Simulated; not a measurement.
# Se: stress in a strained cell, part 2 of 2

Se is deformed so: zz strain of -2 %. What stress and forces result, by LAPW, PAW and all-electron datasets made for the crystal?

DFT PBE; a database cell (COD). «Crystal datasets» are all-electron PAW datasets made for this crystal. Earlier steps stand in the parts before.

### 5 Datasets made for this crystal

Input file input.yaml:

```yaml
crystal:
  lattice:
    - [4.3661999489, 0.0, 0.0]
    - [-2.1830999745, 3.7812400738, 0.0]
    - [0.0, 0.0, 4.854528]
  atoms:
    - { symbol: Se, position: [0.2254, 0.0, 0.3333333333] }
    - { symbol: Se, position: [0.0, 0.2254, 0.6666666667] }
    - { symbol: Se, position: [0.7746, 0.7746, 0.0] }
kpoints:
  mp_grid: { grid: [6, 6, 5] }
scf:
  occupations: { method: fermi_dirac, width: 0.03 }
hamiltonian:
  xc: pbe
  pseudopotentials: { kind: all_electron, datasets: crystal }
output:
  forces: true
  stress: true
  eigenvalues: true
  efg: { contact_densities: true }
```

The run is started by

```console
$ dft run input.yaml --threads 1 --pin off --max-ram 4096MiB --backend cpu --events-out ev --progress --plain --runs-dir out
```

What it wrote:

```text
hamiltonian.pseudopotentials.datasets: crystal makes datasets for this crystal and solves the spheres of its atoms anew in each pass: cutoff 200.0 eV, the density's 1000.0 eV; for an error of 0.50 meV an atom under PBE, 1.5 meV for the cell; an energy difference from a run of another recipe may be off by several times the error for the cell, under r2SCAN by more, where some 0.1 meV an atom stays at smaller errors; Se in spheres of 1.175 Å, 6 of its electrons in bands, 10 on its site; only band paths and densities of states list, in semicore columns, the levels of the semicore shells that are solved separately: 3d of Se
Engine: dft
Pseudopotentials: kind: all_electron
Pseudopotential: Se, paw, valence charge 16, recommended cutoff 200 eV (normal), Koelling and Harmon's equation, gaussian nucleus
Functional definition: PBE
  parameter kappa = 0.804
  parameter beta = 0.06672455060314922
  exchange = pbe_x(kappa = kappa, mu = beta*pi^2/3)
  correlation = pbe_c(beta = beta)
Crystal: 3 atoms, lattice volume = 80.147 Å³
Basis set: ecut = 200 eV, 527 PW (Γ), exchange–correlation on 48×48×54 points (8 copies of the dense FFT grid, shifted against one another)
Bands: 13, of which v1, the nominal top of the filled ones, is band 9 counted from 1 (8 counted from 0)
Symmetry: 6 space group operations
Space group: P3121 (ITA 152), of the structure as read, at distance tolerance 4.3e-5 Å
k-points: 27 of 180 (time reversal used)
Non-local potential: Se, projectors of the file, l = 0: 1, l = 1: 2
PAW form: soft (Blöchl's): semilocal exchange-correlation on the pseudo side does not see the compensation charge
PAW one-centre angular grid: Se, 110 points (default); XC on its mesh's 1851 points in the sphere
Initial density: superposition of atomic densities (neutral atoms: chi_scale 0, normalization atom)
Initial wavefunctions: pseudopotential atomic-orbital guess
Functional: x = pbe(κ = 0.804, μ = 0.2195149727645171), c = pbe(β = 0.06672455060314922)
iter 1 solved again at ethr=2.07e-3 eV; its pass at ethr=1.00e-1 eV (dr2=3.73e-1 eV) is discarded
SCF iter   1: F=—  HF=-198376.969675 eV  |F-HF|=—  |Δ(HF+E_count)|=         —  Δρ=2.79e-2  dr2=3.88e-1  ethr=2.07e-3  ⟨swp⟩=4.7  Hψ=2145  notcnv=0
preconditioner: auto → Resta (q_TF=auto, 2.127 Å⁻¹)  ε∞=4.2  [insulator: Δε(μ)=1.368 eV  Ē_g=9.814 eV  σ=0.030 eV  W_gap=1.00  n_scr=20 (ndim 8)  ℏωp=17.6 eV  f_vac=0.000  D(μ)=0.00/eV (n_scr^D=0)  ε∞_Penn≈4.2]
SCF iter   2: F=—  HF=-198376.921729 eV  |F-HF|=—  |Δ(HF+E_count)|=   4.79e-2  Δρ=1.49e-2  dr2=1.15e-1  ethr=2.07e-3  ⟨swp⟩=2.1  Hψ=705  notcnv=0  defer=1
iter 3 solved again at ethr=9.45e-6 eV; its pass at ethr=6.38e-4 eV (dr2=1.70e-3 eV) is discarded
SCF iter   3: F=—  HF=-198376.912278 eV  |F-HF|=—  |Δ(HF+E_count)|=   9.45e-3  Δρ=1.56e-3  dr2=1.70e-3  ethr=9.45e-6  ⟨swp⟩=3.6  Hψ=1870  notcnv=0  defer=9
SCF iter   4: F=—  HF=-198376.913091 eV  |F-HF|=—  |Δ(HF+E_count)|=   8.14e-4  Δρ=6.69e-4  dr2=3.55e-4  ethr=9.44e-6  ⟨swp⟩=2.1  Hψ=615  notcnv=0  defer=2
SCF iter   5: F=—  HF=-198376.913458 eV  |F-HF|=—  |Δ(HF+E_count)|=   3.66e-4  Δρ=9.66e-5  dr2=9.98e-6  ethr=1.97e-6  ⟨swp⟩=3.0  Hψ=747  notcnv=0  defer=1
SCF iter   6: F=—  HF=-198376.913480 eV  |F-HF|=—  |Δ(HF+E_count)|=   2.24e-5  Δρ=3.09e-5  dr2=8.71e-7  ethr=5.54e-8  ⟨swp⟩=3.1  Hψ=765  notcnv=0  defer=2
SCF iter   7: F=-198376.913481 eV  HF=-198376.913481 eV  |F-HF|=9.07e-8  |Δ(HF+E_count)|=   9.37e-7  Δρ=7.65e-6  dr2=6.14e-8  ethr=4.84e-9  ⟨swp⟩=3.0  Hψ=765  notcnv=0
SCF 1 converged in 7 iterations: F = -198376.913469 eV  dr2 = 6.14e-8
  Residual-converged pass: ⟨swp⟩=3.7  Hψ=870  notcnv=0  max |occ|·‖R‖ = 6.3e-6 eV (tolerance 6.5e-6 eV)  dr2=6.25e-8  dr2_onsite=3.77e-8  max |Δocc| = 2.2e-14
SCF converged after 7 iterations
Free energy (F): -198376.913469 eV
Harris-Foulkes:  -198376.913469 eV  (|F-HF|=9.07e-8)
Internal energy: -198376.913469 eV  (E = F + TS)
E sigma→0 (E₀):  -198376.913469 eV
Past the cutoff: the bands carry plane waves up to 1.75 times it, of which those up to 1.5 times it add -0.000265 eV an atom, each by itself; the spheres take 0.000110 eV an atom off the energy for waves past 1.75 times it
By the cutoff:   a pressure is off by up to 0.005 GPa (1.2 times the spheres' own share and the shells' term, over an atom's volume, and 0.004 GPa: a bound that held against runs at twice the plane waves)
Past the cutoffs: a stress includes 0.0009 GPa for waves and charges beyond them, in addition to the slope of what the spheres take
In the spheres:  the bands' charges fall short by 1.1e-7 e at most (sound up to 1e-3), those of shells solved beside the bands by 3.8e-8 e (sound up to 5e-4)
Fermi energy:    8.288638 eV
--- Per-component energies (eV) ---
  The terms above E_closure are by the made datasets' own strengths, without shells solved beside the bands.
--- Forces (eV/Å), atoms counted from 1 ---
  atom   1  Se     0.65144376     0.00000000     0.00000000
  atom   2  Se    -0.32572188     0.56416685    -0.00000000
  atom   3  Se    -0.32572188    -0.56416685     0.00000000
  max |Σ_I F_I| component: 1.11e-16 eV/Å
--- Stress (GPa, compression-positive) ---
        3.451949       0.000000      -0.000000
        0.000000       3.451949      -0.000000
       -0.000000      -0.000000       6.678339
  P = ⅓ Tr σ = 4.5274 GPa (45.274 kbar)
  It holds what live shells' own plane waves past their cutoff add
--- PAW observables at the nuclei: V_zz in 10²¹ V/m², potentials from the cell's mean, atoms counted from 1 ---
  atom   1  Se V_zz =   -52.192274   η = 0.3392   by run symmetry: allowed
            electrostatic potential = -4707.928806 V   contact ρ = 262974.086736 e/Å³
  atom   2  Se V_zz =   -52.192274   η = 0.3392   by run symmetry: allowed
            electrostatic potential = -4707.928806 V   contact ρ = 262974.086742 e/Å³
  atom   3  Se V_zz =   -52.192274   η = 0.3392   by run symmetry: allowed
            electrostatic potential = -4707.928806 V   contact ρ = 262974.086742 e/Å³
--- Band table (eV; the first three rows and the last of 27) ---
  k-point 0: bands = ["-8.3322", "-4.0324", "-4.0324", "3.7839", "3.7839", "3.7871", "5.5470", "5.5470", "7.2728", "9.7145", "9.7145"]
  k-point 1: bands = ["-8.1333", "-5.3969", "-2.7304", "3.3209", "3.8960", "4.0422", "5.5841", "5.9497", "6.9622", "9.3469", "9.4206"]
  k-point 2: bands = ["-7.5477", "-6.6114", "-1.8430", "2.8414", "4.1219", "4.1929", "5.8493", "6.3253", "6.5082", "8.8998", "9.0191"]
  k-point 26: bands = ["-7.0770", "-6.2732", "-2.9964", "1.9378", "2.3494", "3.0135", "6.4010", "7.1134", "7.5499", "9.2731", "10.5077"]
```

It took 6.3 s on 1 thread of Arm Neoverse V2, shared host; peak memory 0.39 GiB.

This run gives: pressure 4.53 GPa; gap on the k mesh 1.28 eV; largest force 0.651 eV/Å; Vzz Se1 -52.2 (η = 0.34) (10²¹ V/m²).

### 6 Stress and forces compared

Stress (GPa, compression positive):

```csv
method,xx,yy,zz,yz,xz,xy
LAPW,3.46,3.46,6.68,0.00,0.00,0.00
PAW,3.46,3.46,6.70,0.00,0.00,0.00
crystal datasets,3.45,3.45,6.68,0.00,0.00,0.00
```

Forces (eV/Å):

```csv
atom,LAPW x,LAPW y,LAPW z,PAW x,PAW y,PAW z,crystal datasets x,crystal datasets y,crystal datasets z
Se1,0.651,0.000,0.000,0.657,0.000,0.000,0.651,0.000,0.000
Se2,-0.326,0.564,0.000,-0.329,0.569,0.000,-0.326,0.564,0.000
Se3,-0.326,-0.564,0.000,-0.329,-0.569,0.000,-0.326,-0.564,0.000
```

| method | pressure (GPa) | gap on the k mesh (eV) | largest force (eV/Å) | Vzz Se1 (10²¹ V/m²) | SCF cycles, all passes |
| --- | --- | --- | --- | --- | --- |
| LAPW | 4.53 | 1.28 | 0.651 | – | 9 |
| PAW | 4.54 | 1.27 | 0.657 | -51.84 | 6 |
| crystal datasets | 4.53 | 1.28 | 0.651 | -52.19 | 7 |

### 7 Results

This closing draws on all 2 parts.

| quantity | value |
| --- | --- |
| pressure | LAPW 4.53, PAW 4.54, crystal datasets 4.53 GPa |
| largest shear or deviatoric stress (LAPW) | 2.15 GPa |

What this shows: The largest part of the stress beyond the pressure is 2.15 GPa in size, in the zz component; the atoms are carried along and not relaxed. No run of the undeformed cell stands beside it, so the pressure holds what the given cell had before the change. PAW: stress within 0.02 GPa of LAPW, forces within 6 meV/Å. Crystal datasets: stress within 0.01 GPa of LAPW, forces within 1 meV/Å.
